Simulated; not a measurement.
**Sn5GeSe6: a closer look at a trial structure**

The task, for Sn5GeSe6: see whether it has a gap, which orbitals make up the states near it and how charge is shared and locate the band edges and the effective masses.

Computed with an electronic-structure code (DFT PBE, scalar-relativistic, plane waves, PAW, unless a step's input says otherwise).

## (1) The starting structure

It takes space group P-3m1 (No. 164, trigonal). Conventional cell: a = 4.237 Å, b = 4.237 Å, c = 20.805 Å, α = 90.00°, β = 90.00°, γ = 120.00°. Sn (site symmetry 3m) is surrounded by 6 Se at 3.02 Å. Sn (site symmetry -3m) is surrounded by 6 Se at 3.02 Å. Ge (site symmetry -3m) has 6 Se at 2.89 Å as nearest neighbours. Se (site symmetry 3m) has 6 Sn at 3.02 Å as nearest neighbours. Se (site symmetry 3m) has 3 Ge at 2.89 Å and 3 Sn at 3.02 Å as nearest neighbours.

As a file:

```
Sn Ge Se
1.0
     4.23659    0.00000    0.00000
    -2.11830    3.66900    0.00000
     0.00000    0.00000   20.80543
Sn Ge Se
5 1 6
Direct
  0.33333 0.66667 0.82957
  0.66667 0.33333 0.65899
  0.33333 0.66667 0.34101
  0.66667 0.33333 0.17043
  0.00000 0.00000 0.00000
  0.00000 0.00000 0.50000
  0.00000 0.00000 0.74451
  0.33333 0.66667 0.57420
  0.66667 0.33333 0.42580
  0.00000 0.00000 0.25549
  0.33333 0.66667 0.08516
  0.66667 0.33333 0.91484
```

The cell was relaxed beforehand at this level, from a generated guess; it is a trial structure. At a tolerance of 0.02 Å it has space group P-3m1 (No. 164); it has 26.95 Å³/atom, an uncorrected energy of -0.39 eV/atom over the elements.

## (2) Bands, states and charges

Input file input.yaml:

```yaml
crystal:
  lattice:
    - [4.2365916859, 0.0, 0.0]
    - [-2.118295843, 3.6689960254, 0.0]
    - [0.0, 0.0, 20.80542888]
  atoms:
    - { symbol: Sn, position: [0.3333333333, 0.6666666667, 0.8295690354] }
    - { symbol: Sn, position: [0.6666666667, 0.3333333333, 0.6589938909] }
    - { symbol: Sn, position: [0.3333333333, 0.6666666667, 0.3410061091] }
    - { symbol: Sn, position: [0.6666666667, 0.3333333333, 0.1704309646] }
    - { symbol: Sn, position: [0.0, 0.0, 0.0] }
    - { symbol: Ge, position: [0.0, 0.0, 0.5] }
    - { symbol: Se, position: [0.0, 0.0, 0.7445143951] }
    - { symbol: Se, position: [0.3333333333, 0.6666666667, 0.5741952557] }
    - { symbol: Se, position: [0.6666666667, 0.3333333333, 0.4258047443] }
    - { symbol: Se, position: [0.0, 0.0, 0.2554856049] }
    - { symbol: Se, position: [0.3333333333, 0.6666666667, 0.0851551406] }
    - { symbol: Se, position: [0.6666666667, 0.3333333333, 0.9148448594] }
basis:
  ecutwfc: 420
kpoints:
  mp_grid: { grid: [12, 12, 2] }
  band_path:
    path:
      - [[0.0, 0.0, 0.0], [0.5, 0.0, 0.0], [0.33333333, 0.33333333, 0.0], [0.0, 0.0, 0.0], [0.0, 0.0, 0.5], [0.5, 0.0, 0.5], [0.33333333, 0.33333333, 0.5], [0.0, 0.0, 0.5]]
      - [[0.5, 0.0, 0.5], [0.5, 0.0, 0.0]]
      - [[0.33333333, 0.33333333, 0.5], [0.33333333, 0.33333333, 0.0]]
    npoints: 10
hamiltonian:
  xc: pbe
scf:
  occupations: { method: gaussian, width: 0.02 }
  n_extra_bands: 30
output:
  forces: true
  stress: true
  eigenvalues: true
  populations: true
  dos: { projected: true, de: 0.02, nscf_kmesh: { grid: [18, 18, 3] } }
  bader: false
```

Started as:

```console
dft run input.yaml --threads 1 --pin off --max-ram 2560MiB --backend cpu --events-out ev --progress --plain --runs-dir out
```

Output:

```text
Warning: RAYON_NUM_THREADS=1 ignored (pool sized by the plan → 1); use --threads N
scf.n_extra_bands = 30 over 90 filled bands (N_el = 180.0): the run solves 120 bands
Engine: dft, x86_64-unknown-linux-gnu
Pseudopotentials: kind: paw
Pseudopotential: Sn, paw, valence charge 14, recommended cutoff 420 eV (normal), Sn.paw
Pseudopotential: Ge, paw, valence charge 14, recommended cutoff 420 eV (normal), Ge.paw
Pseudopotential: Se, paw, valence charge 16, recommended cutoff 420 eV (normal), Se.paw
Functional definition: PBE
  parameter kappa = 0.804
  parameter beta = 0.06672455060314922
  exchange = pbe_x(kappa = kappa, mu = beta*pi^2/3)
  correlation = pbe_c(beta = beta)
Crystal: 12 atoms, lattice volume = 323.400 Å³
Basis set: ecut = 420 eV, 6327 PW (Γ), exchange–correlation on 60×60×288 points (8 copies of the dense FFT grid, shifted against one another)
Bands: 120, of which v1, the nominal top of the filled ones, is band 90 counted from 1 (89 counted from 0)
Symmetry: 12 space group operations
Space group: P-3m1 (ITA 164), of the structure as read, at distance tolerance 6.9e-5 Å
k-points: 38 of 288
Non-local potential: Sn, projectors of the file, l = 0: 2, l = 1: 2, l = 2: 2, l = 3: 2
Non-local potential: Ge, projectors of the file, l = 0: 2, l = 1: 2, l = 2: 3, l = 3: 1
Non-local potential: Se, projectors of the file, l = 0: 2, l = 1: 2, l = 2: 3, l = 3: 1
PAW form: soft (Blöchl's): semilocal exchange-correlation on the pseudo side does not see the compensation charge
PAW one-centre angular grid: Sn, 590 points (default); XC on 64 Gauss nodes
PAW one-centre angular grid: Ge, 590 points (default); XC on 64 Gauss nodes
PAW one-centre angular grid: Se, 590 points (default); XC on 64 Gauss nodes
Initial density: superposition of atomic densities (neutral atoms: chi_scale 0, normalization atom), corrected by the library's trained network
Initial wavefunctions: pseudopotential atomic-orbital guess
Functional: x = pbe(κ = 0.804, μ = 0.2195149727645171), c = pbe(β = 0.06672455060314922)
SCF iter   1: F=—  HF=-67235.208794 eV  |F-HF|=—  |Δ(HF+E_count)|=         —  Δρ=8.46e-4  dr2=1.74e-2  ethr=1.77e-3  ⟨swp⟩=6.0  Hψ=17506  notcnv=0  defer=309
preconditioner: auto → Resta (q_TF=auto, 2.474 Å⁻¹)  ε∞=2.5  [insulator: Δε(μ)=0.379 eV  Ē_g=17.605 eV  σ=0.020 eV  W_gap=1.00  n_scr=82 (ndim 8)  ℏωp=21.7 eV  f_vac=0.016  D(μ)=0.00/eV (n_scr^D=0)  ε∞_Penn≈2.5]
SCF iter   2: F=—  HF=-67235.209576 eV  |F-HF|=—  |Δ(HF+E_count)|=   7.83e-4  Δρ=9.99e-4  dr2=1.06e-1  ethr=9.65e-6  ⟨swp⟩=2.7  Hψ=8358  notcnv=0  defer=889
SCF iter   3: F=—  HF=-67235.204093 eV  |F-HF|=—  |Δ(HF+E_count)|=   5.48e-3  Δρ=4.16e-4  dr2=3.75e-3  ethr=9.65e-6  ⟨swp⟩=2.0  Hψ=4492  notcnv=0  defer=889
SCF iter   4: F=—  HF=-67235.204081 eV  |F-HF|=—  |Δ(HF+E_count)|=   1.21e-5  Δρ=1.79e-4  dr2=8.61e-5  ethr=2.09e-6  ⟨swp⟩=1.7  Hψ=3734  notcnv=0  defer=889
SCF iter   5: F=—  HF=-67235.204051 eV  |F-HF|=—  |Δ(HF+E_count)|=   2.95e-5  Δρ=5.61e-5  dr2=1.13e-5  ethr=4.78e-8  ⟨swp⟩=2.0  Hψ=5700  notcnv=0  defer=890
SCF iter   6: F=—  HF=-67235.204061 eV  |F-HF|=—  |Δ(HF+E_count)|=   9.17e-6  Δρ=2.99e-5  dr2=1.33e-5  ethr=6.29e-9  ⟨swp⟩=2.0  Hψ=5760  notcnv=0  defer=890
SCF iter   7: F=—  HF=-67235.204059 eV  |F-HF|=—  |Δ(HF+E_count)|=   1.44e-6  Δρ=1.11e-5  dr2=2.04e-6  ethr=6.29e-9  ⟨swp⟩=2.0  Hψ=4376  notcnv=0  defer=890
SCF iter   8: F=-67235.204059 eV  HF=-67235.204059 eV  |F-HF|=1.40e-7  |Δ(HF+E_count)|=   2.08e-7  Δρ=5.08e-6  dr2=7.91e-8  ethr=5.56e-11  ⟨swp⟩=13.6  Hψ=27412  notcnv=0
SCF 1 converged in 8 iterations: F = -67235.204059 eV  dr2 = 7.91e-8
NSCF: frozen V_eff on 93 k-points
NSCF: frozen V_eff on 101 k-points
SCF converged after 8 iterations
Free energy (F): -67235.204059 eV
Harris-Foulkes:  -67235.204059 eV  (|F-HF|=1.40e-7)
Internal energy: -67235.204059 eV  (E = F + TS)
E sigma→0 (E₀):  -67235.204059 eV
Fermi energy:    9.064280 eV
--- Per-component energies (eV) ---
  E_band       = -2932.294250
  E_kinetic    = 1740.148534
  E_local      = -21630.693373  (includes V_loc(G=0)·N_el)
  E_nonlocal   = -3325.477622
  E_hartree    = 11076.403676
  E_xc         = -2616.237556
  E_vxc        = -1134.588196  (∫ρ·V_xc dr)
  E_paw        = -34144.547662  (= ΣΔE_a)
  E_vpaw       = -734.478547  (= ΣTr[D̂ρ^β])
  E_aug_tail   = -0.003223  (compensation charges beyond the density's cutoff)
  E_ewald      = -18334.796833
  E_smearing   = -0.000000  (= −TS)
  E_closure    = -0.000000  (closes the sum)
  Σ components = -67235.204059   (vs F -67235.204059, Δ=0.00e0)
--- Forces (eV/Å), atoms counted from 1 ---
  atom   1  Sn    -0.00000000    -0.00000000    -0.00004459
  atom   2  Sn    -0.00000000    -0.00000000    -0.00279530
  atom   3  Sn     0.00000000     0.00000000     0.00279530
  atom   4  Sn     0.00000000     0.00000000     0.00004459
  atom   5  Sn     0.00000000     0.00000000     0.00000000
  atom   6  Ge     0.00000000     0.00000000     0.00000000
  atom   7  Se     0.00000000     0.00000000     0.00087917
  atom   8  Se     0.00000000     0.00000000    -0.00137872
  atom   9  Se    -0.00000000    -0.00000000     0.00137872
  atom  10  Se    -0.00000000    -0.00000000    -0.00087917
  atom  11  Se    -0.00000000    -0.00000000    -0.00045650
  atom  12  Se     0.00000000     0.00000000     0.00045650
  max |Σ_I F_I| component: 5.78e-18 eV/Å
--- Stress (GPa, compression-positive) ---
       -0.003955       0.000000      -0.000000
        0.000000      -0.003955      -0.000000
       -0.000000      -0.000000      -0.001961
  P = ⅓ Tr σ = -0.0033 GPa (-0.033 kbar)
--- Band table (eV; the first three rows and the last of 38) ---
  k-point 0: bands = ["-38.8227", "-38.8227", "-38.8227", "-38.8227", "-38.8138", "-38.8138", "-38.8136", "-38.8136", "-38.8097", "-38.8097", "-38.7878", "-38.7878", "-38.7871", "-38.7871", "-38.7871", "-38.7871", "-38.7835", "-38.7835", "-38.7830", "-38.7830", "-38.7830", "-38.7830", "-38.7812", "-38.7812", "-38.7812", "-38.7812", "-38.7775", "-38.7775", "-38.7775", "-38.7775", "-16.1551", "-16.1548", "-16.1548", "-16.1521", "-16.1521", "-12.7775", "-12.7775", "-12.7775", "-12.7775", "-12.7729", "-12.7728", "-12.7699", "-12.7699", "-12.7693", "-12.7693", "-12.7677", "-12.7677", "-12.7672", "-12.7672", "-12.7638", "-12.7638", "-12.7636", "-12.7633", "-12.7587", "-12.7587", "-12.7587", "-12.7572", "-12.7572", "-12.7513", "-12.7513", "-5.0441", "-4.8286", "-4.7522", "-4.3601", "-4.2934", "-4.0226", "0.6652", "1.2720", "1.4351", "2.6442", "2.8431", "3.6470", "6.6681", "6.6681", "6.6771", "6.7598", "6.7598", "6.7832", "6.7832", "6.8649", "6.8649", "6.9080", "6.9080", "6.9926", "6.9926", "7.1898", "7.5620", "8.1550", "8.3957", "8.8784", "9.3150", "9.9552", "9.9552", "10.2317", "10.2669", "10.5793", "10.5793", "10.7671", "10.7671", "11.7439", "11.8885", "11.9800", "11.9800", "12.0720", "12.0720", "13.0854", "13.1039", "13.1039", "14.6153", "14.6924", "14.8090", "14.8090", "15.0619", "15.4045", "15.4045", "15.4732", "15.4732", "15.6327", "15.8707", "17.0284"]
  k-point 1: bands = ["-38.8227", "-38.8227", "-38.8227", "-38.8227", "-38.8138", "-38.8138", "-38.8136", "-38.8136", "-38.8097", "-38.8097", "-38.7878", "-38.7878", "-38.7871", "-38.7871", "-38.7871", "-38.7871", "-38.7835", "-38.7835", "-38.7830", "-38.7830", "-38.7830", "-38.7830", "-38.7812", "-38.7812", "-38.7812", "-38.7812", "-38.7775", "-38.7775", "-38.7775", "-38.7775", "-16.1551", "-16.1548", "-16.1548", "-16.1521", "-16.1521", "-12.7775", "-12.7775", "-12.7775", "-12.7775", "-12.7729", "-12.7728", "-12.7699", "-12.7699", "-12.7693", "-12.7693", "-12.7677", "-12.7677", "-12.7672", "-12.7672", "-12.7638", "-12.7638", "-12.7636", "-12.7633", "-12.7587", "-12.7587", "-12.7587", "-12.7572", "-12.7572", "-12.7513", "-12.7513", "-5.0338", "-4.8929", "-4.6118", "-4.5388", "-4.1466", "-4.0773", "0.7654", "0.9512", "1.9292", "2.1097", "3.2711", "3.4746", "6.6681", "6.6681", "6.7533", "6.7542", "6.7542", "6.8034", "6.8034", "6.8332", "6.8332", "6.9358", "6.9358", "6.9818", "6.9818", "7.0493", "7.6800", "8.0408", "8.6123", "8.6515", "9.5858", "9.7261", "9.9897", "9.9897", "10.3774", "10.3774", "10.9228", "11.0285", "11.2118", "11.2118", "11.3577", "11.3577", "12.5768", "12.7277", "12.7277", "12.7342", "12.7723", "12.7723", "14.5789", "14.8355", "14.9468", "14.9468", "15.0126", "15.0163", "15.0163", "15.3269", "16.1064", "16.1064", "16.1865", "16.1865"]
  k-point 2: bands = ["-38.8227", "-38.8227", "-38.8227", "-38.8227", "-38.8138", "-38.8138", "-38.8136", "-38.8136", "-38.8097", "-38.8097", "-38.7878", "-38.7878", "-38.7871", "-38.7871", "-38.7871", "-38.7871", "-38.7835", "-38.7835", "-38.7830", "-38.7830", "-38.7830", "-38.7830", "-38.7812", "-38.7812", "-38.7812", "-38.7812", "-38.7775", "-38.7775", "-38.7775", "-38.7775", "-16.1551", "-16.1549", "-16.1547", "-16.1521", "-16.1520", "-12.7781", "-12.7781", "-12.7766", "-12.7766", "-12.7724", "-12.7723", "-12.7704", "-12.7697", "-12.7691", "-12.7687", "-12.7684", "-12.7679", "-12.7676", "-12.7670", "-12.7642", "-12.7629", "-12.7629", "-12.7627", "-12.7595", "-12.7590", "-12.7590", "-12.7572", "-12.7567", "-12.7519", "-12.7512", "-4.9980", "-4.7863", "-4.7114", "-4.3265", "-4.2617", "-3.9982", "0.7221", "1.2961", "1.4666", "2.5523", "2.7613", "3.4209", "6.1705", "6.3270", "6.4135", "6.4546", "6.5374", "6.5751", "6.6517", "6.7054", "6.7741", "6.8408", "6.9589", "6.9642", "7.0671", "7.5844", "7.8890", "8.2049", "8.5789", "8.6673", "9.3617", "9.7055", "9.7732", "10.0963", "10.4804", "10.7734", "10.9529", "11.2007", "11.2507", "11.3365", "11.5385", "11.7839", "12.4232", "12.5005", "12.5312", "12.7295", "12.8849", "12.9095", "14.2594", "14.6491", "14.7918", "14.9961", "15.0459", "15.2084", "15.2290", "15.5803", "15.8271", "16.0324", "16.1723", "16.6120"]
  k-point 37: bands = ["-38.8227", "-38.8226", "-38.8226", "-38.8226", "-38.8138", "-38.8137", "-38.8137", "-38.8136", "-38.8096", "-38.8096", "-38.7877", "-38.7877", "-38.7872", "-38.7872", "-38.7872", "-38.7872", "-38.7834", "-38.7834", "-38.7831", "-38.7830", "-38.7830", "-38.7830", "-38.7811", "-38.7811", "-38.7811", "-38.7811", "-38.7775", "-38.7775", "-38.7775", "-38.7775", "-16.1562", "-16.1562", "-16.1535", "-16.1510", "-16.1510", "-12.7834", "-12.7833", "-12.7798", "-12.7798", "-12.7758", "-12.7758", "-12.7678", "-12.7676", "-12.7676", "-12.7676", "-12.7661", "-12.7659", "-12.7651", "-12.7651", "-12.7612", "-12.7612", "-12.7599", "-12.7581", "-12.7573", "-12.7573", "-12.7560", "-12.7560", "-12.7504", "-12.7504", "-12.7479", "-3.8261", "-3.8261", "-3.8080", "-3.8079", "-3.8062", "-3.8062", "0.4699", "1.5863", "1.5863", "1.6019", "1.6019", "1.6036", "4.2387", "4.2387", "4.3081", "4.3277", "4.3439", "4.3439", "5.4754", "5.4754", "5.4817", "5.5096", "5.6086", "5.6086", "7.4453", "7.4943", "7.4943", "7.5056", "7.5980", "7.5980", "10.5055", "10.5389", "10.5389", "10.5665", "10.6773", "10.6773", "12.2457", "12.3265", "12.3778", "12.3778", "12.5224", "12.5224", "13.5207", "13.5767", "13.6220", "13.6220", "13.8945", "13.8945", "15.3807", "15.3807", "15.5311", "15.5353", "15.5353", "15.6032", "16.7744", "16.7744", "16.9671", "16.9722", "16.9722", "17.0004"]
--- Löwdin populations: 12 sites ---
  site symbol       q [e]
     0     Sn     13.6261
     1     Sn     13.6183
     2     Sn     13.6183
     3     Sn     13.6261
     4     Sn     13.6271
     5     Ge     13.8002
     6     Se     16.3175
     7     Se     16.2422
     8     Se     16.2422
     9     Se     16.3175
    10     Se     16.3174
    11     Se     16.3174
  spilling = 0.001831 (of n_electrons = 180.000000)
```

Wall time 11 min (1 thread of Intel Xeon at 2.50GHz (Skylake/Cascade Lake), shared host); peak memory 2.3 GiB.

By site:

```tsv
atom	Löwdin electrons
Sn1	13.63
Sn2	13.62
Sn3	13.62
Sn4	13.63
Sn5	13.63
Ge6	13.80
Se7	16.32
Se8	16.24
Se9	16.24
Se10	16.32
Se11	16.32
Se12	16.32
```

The Löwdin counts miss 0.33 of the 180 electrons, which the atomic orbitals do not span, so they are no charges.

From bands.tsv, the levels nearest the gap at the path's corners, in eV from the valence-band top:

```
point  band 87  band 88  band 89  band 90  band 91  band 92  band 93  band 94
    Γ    -1.37    -0.78    -0.54    -0.06     0.38     1.02     1.02     1.30
    M    -1.95    -1.48    -1.39    -0.07     0.37     1.08     1.12     1.52
    K    -2.00    -0.99    -0.88    -0.88     1.10     1.13     1.13     2.36
    Γ    -1.37    -0.78    -0.54    -0.06     0.38     1.02     1.02     1.30
    A    -1.25    -0.89    -0.32    -0.28     0.65     0.79     1.05     1.05
    L    -2.18    -2.13    -0.50    -0.45     0.46     0.56     1.38     1.50
    H    -1.44    -1.43    -1.34    -1.34     1.57     1.60     1.60     1.63
    A    -1.25    -0.89    -0.32    -0.28     0.65     0.79     1.05     1.05
    L    -2.18    -2.13    -0.50    -0.45     0.46     0.56     1.38     1.50
    M    -1.95    -1.48    -1.39    -0.07     0.37     1.08     1.12     1.52
    H    -1.44    -1.43    -1.34    -1.34     1.57     1.60     1.60     1.63
    K    -2.00    -0.99    -0.88    -0.88     1.10     1.13     1.13     2.36
```

Highest filled and lowest empty level along the path:

```
distance (1/Å)  highest filled (eV)  lowest empty (eV)
          0.00                -0.06               0.38
          0.34                -0.45               0.84
          0.69                -0.28               0.57
          0.96                -0.08               0.17
          1.15                -0.82               0.76
          1.35                -0.88               1.10
          1.75                -0.24               0.72
          2.14                -0.45               0.51
          2.37                -0.07               0.40
          2.43                -0.17               0.52
          2.49                -0.28               0.65
          2.83                -0.26               0.80
          3.18                -0.41               0.54
          3.45                -0.41               0.44
          3.64                -0.89               1.16
          3.84                -1.34               1.57
          4.24                -0.77               1.07
          4.63                -0.45               0.56
          4.84                -0.37               0.41
          4.91                -0.02               0.17
          4.97                -0.06               0.35
          5.01                -1.23               1.44
          5.07                -0.98               1.19
          5.13                -0.88               1.10
```

States per cell in windows of 1 eV, from dos.tsv and pdos.tsv (zero at the valence-band top):

```
from  to  total  Sn 5s  Sn 5p  Ge 4p  Se 4p
  -8  -7   6.62   3.93   0.12   0.03   1.87
  -7  -6   3.63   2.33   0.08   0.02   0.78
  -6  -5   0.95   0.18   0.23   0.06   0.40
  -5  -4   4.67   0.15   1.44   0.33   2.68
  -4  -3   9.39   0.24   2.32   0.52   6.13
  -3  -2  10.48   0.37   1.74   0.36   7.74
  -2  -1   6.08   0.74   0.85   0.17   3.99
  -1   0   4.68   0.96   0.61   0.15   2.71
   0   1   2.07   0.05   1.21   0.28   0.23
   1   2   7.96   0.13   5.03   1.16   0.94
   2   3   6.87   0.14   4.05   0.70   1.48
   3   4  10.64   0.12   4.98   0.75   2.52
   4   5   8.02   0.04   3.39   0.70   2.28
   5   6   6.42   0.01   1.57   0.36   1.11
```

Below -8 eV lie 133 or so more states.

## (3) Band edges anywhere in the zone

Edit input.yaml of step 2 so:

```diff
@@ -22,8 +22,3 @@
   mp_grid: { grid: [12, 12, 2] }
-  band_path:
-    path:
-      - [[0.0, 0.0, 0.0], [0.5, 0.0, 0.0], [0.33333333, 0.33333333, 0.0], [0.0, 0.0, 0.0], [0.0, 0.0, 0.5], [0.5, 0.0, 0.5], [0.33333333, 0.33333333, 0.5], [0.0, 0.0, 0.5]]
-      - [[0.5, 0.0, 0.5], [0.5, 0.0, 0.0]]
-      - [[0.33333333, 0.33333333, 0.5], [0.33333333, 0.33333333, 0.0]]
-    npoints: 10
+  band_path: { path: [VBM, CBM], npoints: 2 }
 hamiltonian:
@@ -32,9 +27,11 @@
   occupations: { method: gaussian, width: 0.02 }
-  n_extra_bands: 30
 output:
-  forces: true
-  stress: true
+  forces: false
+  stress: false
   eigenvalues: true
-  populations: true
-  dos: { projected: true, de: 0.02, nscf_kmesh: { grid: [18, 18, 3] } }
-  bader: false
+checkpoint:
+  read: start.run
+  write: ck
+  compress: false
+  write_wavefunctions: false
+  write_every: 100000
```

Started as:

```console
dft run input.yaml --threads 1 --pin off --max-ram 2560MiB --backend cpu --events-out ev --progress --plain --runs-dir out
```

Output (excerpt; [...] marks lines left out):

```text
[...]
SCF converged after 4 iterations
Free energy (F): -67235.204103 eV
[...]
E sigma→0 (E₀):  -67235.204103 eV
Fermi energy:    9.064333 eV
[...]
--- Band table (eV; the first three rows and the last of 38) ---
[...]
```

It took 25 min on 1 thread of Intel Xeon at 2.50GHz (Skylake/Cascade Lake), shared host; peak memory 1.1 GiB.

start.run is the saved state of the run that this one goes on from.

(Continued in part 2 of 2.)
